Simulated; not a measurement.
# CH₃BClI: single points with varied inputs

How do the results and run time of CH₃BClI respond when the settings are drawn wide?

Computed with an electronic-structure code, Gaussian basis. Level: the settings change from run to run.

1 further run of the same task is left out (for a known fault of the program).

## 1. The molecule

The structure was relaxed beforehand with PBE0-D4 in a triple-zeta def2 set. I takes a core potential in def2 sets; no spin-orbit term is included.

SMILES `BC(Cl)I`, 7 atoms, charge 0, spin multiplicity 1.

Atoms are counted from 1 here; the program's logs count them from 0.

Bond lengths: B1–C2 1.546 Å, B1–H5 1.194 Å, B1–H6 1.191 Å, C2–Cl3 1.731 Å, C2–I4 2.236 Å, C2–H7 1.085 Å. Angles: C2–B1–H5 117.5°, C2–B1–H6 119.1°, H5–B1–H6 122.9°, B1–C2–Cl3 121.9°, B1–C2–I4 79.2°, B1–C2–H7 121.9°, Cl3–C2–I4 113.6°, Cl3–C2–H7 110.2°, I4–C2–H7 102.9°.

## 2. revPBE/def2-TZVPD

Set apart from the defaults: atoms shaken by 0.15 Å, D3(BJ) with three-body dispersion, relativity set to scalar.

in.yaml

```yaml
crystal:
  periodic: [false, false, false]
  atoms:
    - {symbol: B, position_ang: [-0.267899, 0.909455, -0.085597]}
    - {symbol: C, position_ang: [0.782822, -0.405123, 0.065772]}
    - {symbol: Cl, position_ang: [1.377887, -1.291561, 1.574133]}
    - {symbol: I, position_ang: [-1.540926, -1.345417, -0.516170]}
    - {symbol: H, position_ang: [-0.384694, 1.298113, -0.737137]}
    - {symbol: H, position_ang: [-0.941766, 1.152035, 1.221600]}
    - {symbol: H, position_ang: [1.018029, -0.861162, -1.280556]}
basis:
  gaussian: {orbitals: def2-TZVPD}
hamiltonian: {xc: {name: revPBE}, dispersion: d3bjatm, pseudopotentials: {relativity: scalar}}
```

Launch:

```
> dft run in.yaml --threads 2 --pin off --events-out ev --progress --plain --max-ram 4352MiB
```

The log of the run:

```text
Functional definition: revPBE
  name "revPBE"
  cite "Zhang & Yang, Phys. Rev. Lett. 80, 890 (1998) doi:10.1103/PhysRevLett.80.890"
  cite "Perdew, Burke & Ernzerhof, Phys. Rev. Lett. 77, 3865 (1996) doi:10.1103/PhysRevLett.77.3865"
  parameter kappa = 1.245
  parameter beta = 0.06672455060314922
  exchange = pbe_x(kappa = kappa, mu = beta*pi^2/3)
  correlation = pbe_c(beta = beta)
1186 factors; their error is unknown
mean field evaluation 1: about -22397.0551 eV, gradient 7.0e1 eV
mean field evaluation 2: about -22266.9914 eV, gradient 1.7e2 eV
mean field evaluation 4: about -22410.8495 eV, gradient 1.9e1 eV
mean field evaluation 8: about -22411.9273 eV, gradient 2.0e-1 eV
mean field evaluation 16: about -22411.9071 eV, gradient 5.0e-4 eV
mean field -22411.90713667 eV, -823.6223959364 hartree, gradient 4.4e-5 eV, S^2 0.000000; 0 other end points of the search recorded, 0 dependent functions left out
reference -22411.90721499 eV, -823.6223988147 hartree; 28, 28 occupied and 178, 178 virtual orbitals, 1186 factors
Total energy: -22412.41630388 eV, -823.6411074861 hartree
Relativity: scalar
```

Wall time 4 s (2 threads of Arm Neoverse V1, shared host).

## 3. wB97/def2-TZVPD

This run has the search for lower states set to light.

in.yaml

```yaml
crystal:
  periodic: [false, false, false]
  atoms:
    - {symbol: B, position_ang: [-0.264363, 0.845228, 0.051676]}
    - {symbol: C, position_ang: [0.531363, -0.474155, -0.071146]}
    - {symbol: Cl, position_ang: [1.212648, -1.265009, 1.310240]}
    - {symbol: I, position_ang: [-1.528194, -1.180104, -0.580737]}
    - {symbol: H, position_ang: [-0.330776, 1.540513, -0.916221]}
    - {symbol: H, position_ang: [-0.659458, 1.186172, 1.122323]}
    - {symbol: H, position_ang: [1.099980, -0.720445, -0.961635]}
basis:
  gaussian: {orbitals: def2-TZVPD}
hamiltonian: {xc: {name: wB97}}
scf: {lower_state_search: light}
output: {forces: true}
```

Launched as before.

The log of the run:

```text
Functional definition: wB97
  name "wB97"
  cite "Chai & Head-Gordon, J. Chem. Phys. 128, 084106 (2008) doi:10.1063/1.2834918"
  cite "Becke, J. Chem. Phys. 107, 8554 (1997) doi:10.1063/1.475007"
  parameter omega = 0.4/bohr
  parameter cx1 = 1.13116
  parameter cx2 = -2.74915
  parameter cx3 = 12.0900
  parameter cx4 = -5.71642
  parameter css1 = -2.55352
  parameter css2 = 11.8926
  parameter css3 = -26.9452
  parameter css4 = 17.0927
  parameter cos1 = 3.99051
  parameter cos2 = -17.0066
  parameter cos3 = 1.07292
  parameter cos4 = 8.88211
  # The coefficients of nought are those of the uniform gas.
  exchange = spin_sum(e_x_unif_sr(omega)*poly(b97_u_x, 1, cx1, cx2, cx3, cx4)) + exact_x_lr(omega)
  correlation = spin_sum(e_c_pw_same_spin*poly(b97_u_same, 1, css1, css2, css3, css4))
      + integral(e_c_pw_opposite_spin*poly(b97_u_opposite, 1, cos1, cos2, cos3, cos4))
1186 factors; their error is unknown
518 factors; integrals over basis functions are off by at most 3.9e-5 eV
mean field evaluation 1: about -22386.0180 eV, gradient 1.8e1 eV
mean field evaluation 2: about -22386.7568 eV, gradient 1.0e1 eV
mean field evaluation 4: about -22387.0262 eV, gradient 1.2e0 eV
mean field evaluation 8: about -22387.0390 eV, gradient 5.6e-2 eV
mean field evaluation 16: about -22387.0073 eV, gradient 2.4e-4 eV
mean field -22387.00727565 eV, -822.7073429216 hartree, gradient 7.3e-5 eV, S^2 0.000000; 0 other end points of the search recorded, 0 dependent functions left out
the calculation of the forces begins
reference -22387.00726000 eV, -822.7073423463 hartree; 28, 28 occupied and 178, 178 virtual orbitals, 1186 factors
Total energy: -22387.00726000 eV, -822.7073423463 hartree
Atom 0 at    -0.264363     0.845228     0.051676 Å, force     0.081465     0.240722     0.003045 eV/Å
Atom 1 at     0.531363    -0.474155    -0.071146 Å, force    -0.293535    -0.292098    -0.116682 eV/Å
Atom 2 at     1.212648    -1.265009     1.310240 Å, force    -0.045177    -0.010100     0.018507 eV/Å
Atom 3 at    -1.528194    -1.180104    -0.580737 Å, force     0.271667    -0.022107     0.086177 eV/Å
Atom 4 at    -0.330776     1.540513    -0.916221 Å, force    -0.031527     0.020257    -0.018331 eV/Å
Atom 5 at    -0.659458     1.186172     1.122323 Å, force    -0.015967     0.007039     0.043609 eV/Å
Atom 6 at     1.099980    -0.720445    -0.961635 Å, force     0.033073     0.056286    -0.016325 eV/Å
Dipole moment:     0.014932    -0.101621    -0.222168 e Å
```

It took 14 s on 2 threads of Arm Neoverse V1, shared host; peak memory 0.45 GiB.

Largest force 0.430 eV/Å, dipole 1.18 D.

## 4. CCSDT/STO-3G

Options: correlated electrons set to outside_noble_gas, high accuracy.

in.yaml, as its differences from that of step 3:

```diff
@@ -11,5 +11,5 @@
 basis:
-  gaussian: {orbitals: def2-TZVPD}
-hamiltonian: {xc: {name: wB97}}
-scf: {lower_state_search: light}
-output: {forces: true}
+  gaussian: {orbitals: STO-3G}
+hamiltonian: {xc: {name: HF}}
+correlation: {method: ccsdt, electrons: outside_noble_gas}
+accuracy: high
```

Same command.

The log of the run:

```text
Functional definition: HF
  name "HF"
  cite "Fock, Z. Phys. 61, 126 (1930) doi:10.1007/BF01340294"
  parent pbe
  exchange = exact_x
  correlation = 0
816 factors; integrals over basis functions are off by at most 5.2e-9 eV
mean field evaluation 1: about -200511.1064 eV, gradient 2.8e1 eV
mean field evaluation 2: about -200511.2573 eV, gradient 2.8e1 eV
mean field evaluation 4: about -200514.5061 eV, gradient 1.8e0 eV
mean field evaluation 8: about -200514.5256 eV, gradient 4.8e-2 eV
mean field evaluation 16: about -200513.7409 eV, gradient 1.4e1 eV
mean field -200514.52564270 eV, -7368.7729037422 hartree, gradient 1.4e-8 eV, S^2 0.000000; 0 other end points of the search recorded, 0 dependent functions left out
30 core orbitals not correlated: weight in the atoms' cores, before any rotation towards them, 0.999 or more for the frozen orbitals, at most 0.000 for the correlated occupied ones
reference -200514.52564270 eV, -7368.7729037422 hartree; 12, 12 occupied and 7, 7 virtual orbitals, 816 factors
second order -3.08426425 eV of doubles, -0.00000000 eV of singles
cycle   1  -3.58195811 eV  change   -5.0e-1 eV  update   7.6e-2
cycle   2  -3.85793849 eV  change   -2.8e-1 eV  update   2.9e-2
cycle   3  -3.96170520 eV  change   -1.0e-1 eV  update   1.3e-2
cycle   4  -3.96778359 eV  change   -6.1e-3 eV  update   3.1e-3
cycle   5  -3.96829052 eV  change   -5.1e-4 eV  update   1.2e-3
cycle   6  -3.96793304 eV  change    3.6e-4 eV  update   3.8e-4
cycle   7  -3.96783741 eV  change    9.6e-5 eV  update   1.6e-4
cycle   8  -3.96786042 eV  change   -2.3e-5 eV  update   6.7e-5
cycle   9  -3.96786755 eV  change   -7.1e-6 eV  update   2.5e-5
cycle  10  -3.96786417 eV  change    3.4e-6 eV  update   9.1e-6
cycle  11  -3.96786118 eV  change    3.0e-6 eV  update   3.5e-6
cycle  12  -3.96786221 eV  change   -1.0e-6 eV  update   1.3e-6
cycle  13  -3.96786330 eV  change   -1.1e-6 eV  update   5.2e-7
cycle  14  -3.96786389 eV  change   -5.9e-7 eV  update   2.3e-7
cycle  15  -3.96786405 eV  change   -1.6e-7 eV  update   8.8e-8
cycle  16  -3.96786408 eV  change   -2.6e-8 eV  update   4.0e-8
cycle  17  -3.96786406 eV  change    1.1e-8 eV  update   2.1e-8
cycle  18  -3.96786336 eV  change    7.1e-7 eV  update   1.3e-7
cycle  19  -3.96786320 eV  change    1.5e-7 eV  update   4.1e-8
cycle  20  -3.96786315 eV  change    5.3e-8 eV  update   1.6e-8
cycle  21  -3.96786314 eV  change    1.1e-8 eV  update   6.0e-9
cycle  22  -3.96786314 eV  change   -2.3e-9 eV  update   2.2e-9
cycle  23  -3.96786314 eV  change   -1.2e-9 eV  update  8.1e-10
Total energy: -200518.49350584 eV, -7368.9187200232 hartree
```

Wall time 1.6 s (2 threads of Arm Neoverse V1, shared host).

T1 0.008.

## 5. B97/ANO-RCC-VTZP

This run has atoms shaken by 0.03 Å.

in.yaml

```yaml
crystal:
  periodic: [false, false, false]
  atoms:
    - {symbol: B, position_ang: [-0.276875, 0.867252, 0.071899]}
    - {symbol: C, position_ang: [0.573063, -0.491855, -0.076427]}
    - {symbol: Cl, position_ang: [1.176971, -1.289347, 1.332969]}
    - {symbol: I, position_ang: [-1.517389, -1.212682, -0.595027]}
    - {symbol: H, position_ang: [-0.322861, 1.536441, -0.884142]}
    - {symbol: H, position_ang: [-0.679203, 1.190660, 1.092005]}
    - {symbol: H, position_ang: [1.040868, -0.744815, -0.933533]}
basis:
  gaussian: {orbitals: ANO-RCC-VTZP}
hamiltonian: {xc: {name: B97}}
```

Launched as before.

The log of the run:

```text
Functional definition: B97
  name "B97"
  cite "Becke, J. Chem. Phys. 107, 8554 (1997) doi:10.1063/1.475007"
  parameter cx = 0.1943
  parameter cx0 = 0.8094
  parameter cx1 = 0.5073
  parameter cx2 = 0.7481
  parameter css0 = 0.1737
  parameter css1 = 2.3487
  parameter css2 = -2.4868
  parameter cos0 = 0.9454
  parameter cos1 = 0.7471
  parameter cos2 = -4.5961
  exchange = spin_sum(e_x_unif_s*poly(b97_u_x, cx0, cx1, cx2)) + cx*exact_x
  correlation = spin_sum(e_c_pw_same_spin*poly(b97_u_same, css0, css1, css2))
      + integral(e_c_pw_opposite_spin*poly(b97_u_opposite, cos0, cos1, cos2))
1780 factors; their error is unknown
mean field evaluation 1: about -207938.9775 eV, gradient 4.6e1 eV
mean field evaluation 2: about -207928.1599 eV, gradient 7.7e1 eV
mean field evaluation 4: about -207944.9423 eV, gradient 4.2e0 eV
mean field evaluation 8: about -207944.9802 eV, gradient 2.6e-1 eV
mean field evaluation 16: about -207945.1368 eV, gradient 2.6e-4 eV
mean field -207945.13679110 eV, -7641.8428267968 hartree, gradient 5.2e-5 eV, S^2 0.000000; 0 other end points of the search recorded, 0 dependent functions left out
reference -207945.13682455 eV, -7641.8428280261 hartree; 42, 42 occupied and 162, 162 virtual orbitals, 1780 factors
Total energy: -207945.13682455 eV, -7641.8428280261 hartree
Relativity: scalar
```

Run time: 23 s. Hardware: 2 threads of Arm Neoverse V1, shared host; peak memory 0.72 GiB.

## 6. RPBE/def2-TZVPP

This run has D4 dispersion.

in.yaml

```yaml
crystal:
  periodic: [false, false, false]
  atoms:
    - {symbol: B, position_ang: [-0.264363, 0.845228, 0.051676]}
    - {symbol: C, position_ang: [0.531363, -0.474155, -0.071146]}
    - {symbol: Cl, position_ang: [1.212648, -1.265009, 1.310240]}
    - {symbol: I, position_ang: [-1.528194, -1.180104, -0.580737]}
    - {symbol: H, position_ang: [-0.330776, 1.540513, -0.916221]}
    - {symbol: H, position_ang: [-0.659458, 1.186172, 1.122323]}
    - {symbol: H, position_ang: [1.099980, -0.720445, -0.961635]}
basis:
  gaussian: {orbitals: def2-TZVPP}
hamiltonian: {xc: {name: RPBE}, dispersion: d4}
```

The command is unchanged.

The log of the run:

```text
Functional definition: RPBE
  name "RPBE"
  cite "Hammer, Hansen & Nørskov, Phys. Rev. B 59, 7413 (1999) doi:10.1103/PhysRevB.59.7413"
  cite "Perdew, Burke & Ernzerhof, Phys. Rev. Lett. 77, 3865 (1996) doi:10.1103/PhysRevLett.77.3865"
  parameter kappa = 0.804
  parameter beta = 0.06672455060314922
  exchange = rpbe_x(kappa = kappa, mu = beta*pi^2/3)
  correlation = pbe_c(beta = beta)
1187 factors; their error is unknown
mean field evaluation 1: about -22372.8365 eV, gradient 7.2e1 eV
mean field evaluation 2: about -22293.5540 eV, gradient 1.7e2 eV
mean field evaluation 4: about -22386.7917 eV, gradient 1.1e1 eV
mean field evaluation 8: about -22387.0082 eV, gradient 2.5e-1 eV
mean field evaluation 16: about -22386.9826 eV, gradient 2.8e-4 eV
mean field -22386.98258772 eV, -822.7064356571 hartree, gradient 6.9e-5 eV, S^2 0.000000; 0 other end points of the search recorded, 0 dependent functions left out
reference -22386.98262571 eV, -822.7064370531 hartree; 28, 28 occupied and 168, 168 virtual orbitals, 1187 factors
Total energy: -22387.64996086 eV, -822.7309611673 hartree
```

Run time: 2.9 s. Hardware: 2 threads of Arm Neoverse V1, shared host.

## 7. B97M-V/x2c-TZVPPall

Set apart from the defaults: multiplicity 3, relativity set to none, the search for lower states set to off.

in.yaml, as its differences from that of step 6:

```diff
@@ -11,3 +11,6 @@
 basis:
-  gaussian: {orbitals: def2-TZVPP}
-hamiltonian: {xc: {name: RPBE}, dispersion: d4}
+  gaussian: {orbitals: x2c-TZVPPall}
+magnetization: {spin_polarized: true, initial_magnetization: 2}
+hamiltonian: {xc: {name: B97M-V}, pseudopotentials: {relativity: none}}
+scf: {lower_state_search: off}
+output: {forces: true}
```

Same command.

The log of the run:

```text
Functional definition: B97M-V
  name "B97M-V"
  cite "Mardirossian & Head-Gordon, J. Chem. Phys. 142, 074111 (2015) doi:10.1063/1.4907719"
  cite "Becke, J. Chem. Phys. 107, 8554 (1997) doi:10.1063/1.475007"
  cite "Vydrov & Van Voorhis, J. Chem. Phys. 133, 244103 (2010) doi:10.1063/1.3521275"
  # Of w^i u^j: cxij and so on, Table III.
  parameter cx00 = 1.000
  parameter cx01 = 1.308
  parameter cx02 = 1.901
  parameter cx10 = 0.416
  parameter cx11 = 3.070
  parameter css00 = 1.000
  parameter css02 = -1.855
  parameter css10 = -5.668
  parameter css32 = -20.497
  parameter css42 = -20.364
  parameter cos00 = 1.000
  parameter cos01 = 1.573
  parameter cos03 = -6.298
  parameter cos10 = 2.535
  parameter cos32 = -6.427
  parameter b = 6.0
  parameter c = 0.01
  gx(w, u) = cx00 + cx01*u + cx02*u^2 + (cx10 + cx11*u)*w
  gss(w, u) = css00 + css02*u^2 + css10*w + (css32*w^3 + css42*w^4)*u^2
  gos(w, u) = cos00 + cos01*u + cos03*u^3 + cos10*w + cos32*w^3*u^2
  exchange = spin_sum(e_x_unif_s*gx(b97_w, b97_u_x))
  correlation = spin_sum(e_c_pw_mod_same_spin*gss(b97_w, b97_u_same))
      + integral(e_c_pw_mod_opposite_spin*gos(b97_w_opposite, b97_u_opposite)) + vv10(b, c)
these checks for a lower state are left out or cut short: stability, starts, cluster_reference, orbital_swaps, neighbouring_geometries, increment
1315 factors; their error is unknown
mean field evaluation 1: about -198372.5513 eV, gradient 5.0e1 eV
mean field evaluation 2: about -198296.7168 eV, gradient 1.2e2 eV
mean field evaluation 4: about -198386.7047 eV, gradient 1.5e1 eV
mean field evaluation 8: about -198388.3461 eV, gradient 5.5e-1 eV
mean field evaluation 16: about -198388.3271 eV, gradient 7.3e-3 eV
mean field evaluation 32: about -198388.3271 eV, gradient 3.1e-6 eV
mean field -198388.32708514 eV, -7290.6365479411 hartree, gradient 3.1e-6 eV, S^2 2.008592; 0 other end points of the search recorded, 0 dependent functions left out
the calculation of the forces begins
reference -198388.32713976 eV, -7290.6365499484 hartree; 43, 41 occupied and 163, 165 virtual orbitals, 1315 factors
WARN: the results are in doubt because the basis set is contracted for relativity, which is off
Total energy: -198388.32713976 eV, -7290.6365499484 hartree
Atom 0 at    -0.264363     0.845228     0.051676 Å, force     0.568612    -2.966114    -0.461735 eV/Å
Atom 1 at     0.531363    -0.474155    -0.071146 Å, force    -1.602028    -1.422407    -0.623455 eV/Å
Atom 2 at     1.212648    -1.265009     1.310240 Å, force    -0.776548     1.142580     0.152662 eV/Å
Atom 3 at    -1.528194    -1.180104    -0.580737 Å, force     0.913828     1.285067     1.064735 eV/Å
Atom 4 at    -0.330776     1.540513    -0.916221 Å, force     0.385538     0.100664    -0.160151 eV/Å
Atom 5 at    -0.659458     1.186172     1.122323 Å, force     0.119852    -0.077181     0.245406 eV/Å
Atom 6 at     1.099980    -0.720445    -0.961635 Å, force     0.390746     1.937391    -0.217462 eV/Å
Dipole moment:    -0.072422    -0.139221    -0.229138 e Å
In doubt: the basis set is contracted for relativity, which is off
Checks for a lower state left out: stability, starts, cluster_reference, orbital_swaps, neighbouring_geometries, increment
```

Wall time 25 s (2 threads of Arm Neoverse V1, shared host).

Largest force 3.055 eV/Å, dipole 1.33 D, ⟨S²⟩ 2.009. The log holds a warning on this run.

## 8. LC-wPBE/def2-SVP

Options: high accuracy.

in.yaml, as its differences from that of step 7:

```diff
@@ -11,6 +11,5 @@
 basis:
-  gaussian: {orbitals: x2c-TZVPPall}
-magnetization: {spin_polarized: true, initial_magnetization: 2}
-hamiltonian: {xc: {name: B97M-V}, pseudopotentials: {relativity: none}}
-scf: {lower_state_search: off}
+  gaussian: {orbitals: def2-SVP}
+hamiltonian: {xc: {name: LC-wPBE}}
+accuracy: high
 output: {forces: true}
```

The command is unchanged.

The log of the run:

```text
Functional definition: LC-wPBE
  name "LC-wPBE"
  cite "Vydrov & Scuseria, J. Chem. Phys. 125, 234109 (2006) doi:10.1063/1.2409292"
  cite "Heyd & Scuseria, J. Chem. Phys. 120, 7274 (2004) doi:10.1063/1.1668634"
  cite "Ernzerhof & Perdew, J. Chem. Phys. 109, 3313 (1998) doi:10.1063/1.476928"
  cite "Perdew, Burke & Ernzerhof, Phys. Rev. Lett. 77, 3865 (1996) doi:10.1103/PhysRevLett.77.3865"
  parent pbe
  parameter omega = 0.4/bohr
  exchange = pbe_x_sr(omega) + exact_x_lr(omega)
  correlation = pbe_c
2050 factors; integrals over basis functions are off by at most 4.1e-9 eV
522 factors; integrals over basis functions are off by at most 2.2e-9 eV
mean field evaluation 1: about -22375.1216 eV, gradient 1.4e1 eV
mean field evaluation 2: about -22375.7311 eV, gradient 5.9e0 eV
mean field evaluation 4: about -22375.8344 eV, gradient 3.7e-1 eV
mean field evaluation 8: about -22375.8430 eV, gradient 2.2e-2 eV
mean field evaluation 16: about -22375.8430 eV, gradient 5.0e-5 eV
mean field -22375.84297831 eV, -822.2970625618 hartree, gradient 2.4e-8 eV, S^2 0.000000; 0 other end points of the search recorded, 0 dependent functions left out
the calculation of the forces begins
reference -22375.84297831 eV, -822.2970625618 hartree; 28, 28 occupied and 59, 59 virtual orbitals, 2050 factors
Total energy: -22375.84297831 eV, -822.2970625618 hartree
Atom 0 at    -0.264363     0.845228     0.051676 Å, force     0.138558    -0.115272    -0.056477 eV/Å
Atom 1 at     0.531363    -0.474155    -0.071146 Å, force    -0.395695    -0.295491     0.230567 eV/Å
Atom 2 at     1.212648    -1.265009     1.310240 Å, force    -0.046307     0.050371    -0.011422 eV/Å
Atom 3 at    -1.528194    -1.180104    -0.580737 Å, force     0.249266     0.067410     0.083088 eV/Å
Atom 4 at    -0.330776     1.540513    -0.916221 Å, force    -0.046204     0.183020    -0.217180 eV/Å
Atom 5 at    -0.659458     1.186172     1.122323 Å, force    -0.101062     0.090356     0.268239 eV/Å
Atom 6 at     1.099980    -0.720445    -0.961635 Å, force     0.201445     0.019606    -0.296815 eV/Å
Dipole moment:     0.031339    -0.121259    -0.221422 e Å
```

Wall time 7 s (2 threads of Arm Neoverse V1, shared host).

Largest force 0.545 eV/Å, dipole 1.22 D.

## 9. All runs side by side

```csv
level,charge,multiplicity,geometry,functions,energy (eV),time
revPBE/def2-TZVPD,0,1,shaken,206,-22412.416,4 s
wB97/def2-TZVPD,0,1,relaxed,206,-22387.007,14 s
CCSDT/STO-3G,0,1,relaxed,49,-200518.494,1.6 s
B97/ANO-RCC-VTZP,0,1,shaken,204,-207945.137,23 s
RPBE/def2-TZVPP,0,1,relaxed,196,-22387.650,2.9 s
B97M-V/x2c-TZVPPall,0,3,relaxed,206,-198388.327,25 s
LC-wPBE/def2-SVP,0,1,relaxed,87,-22375.843,7 s
```

## 10. Summary of results

```
                                         quantity                      value
                                             runs                          7
                                         quickest        CCSDT/STO-3G, 1.6 s
                                          slowest  B97M-V/x2c-TZVPPall, 25 s
spread of total energies, same state and geometry                178142.7 eV
                  dipole, same state and geometry             1.18 to 1.22 D
```

Run time spans a factor of 15, from CCSDT/STO-3G to B97M-V/x2c-TZVPPall. The jobs differ in tasks and options as well as level. The totals spread over 178143 eV; they can't be compared across methods or bases. At the PBE0-D4/def2-TZVP geometry and in the same state, runs without warnings or point charges leave forces up to 0.55 eV/Å (LC-wPBE/def2-SVP).
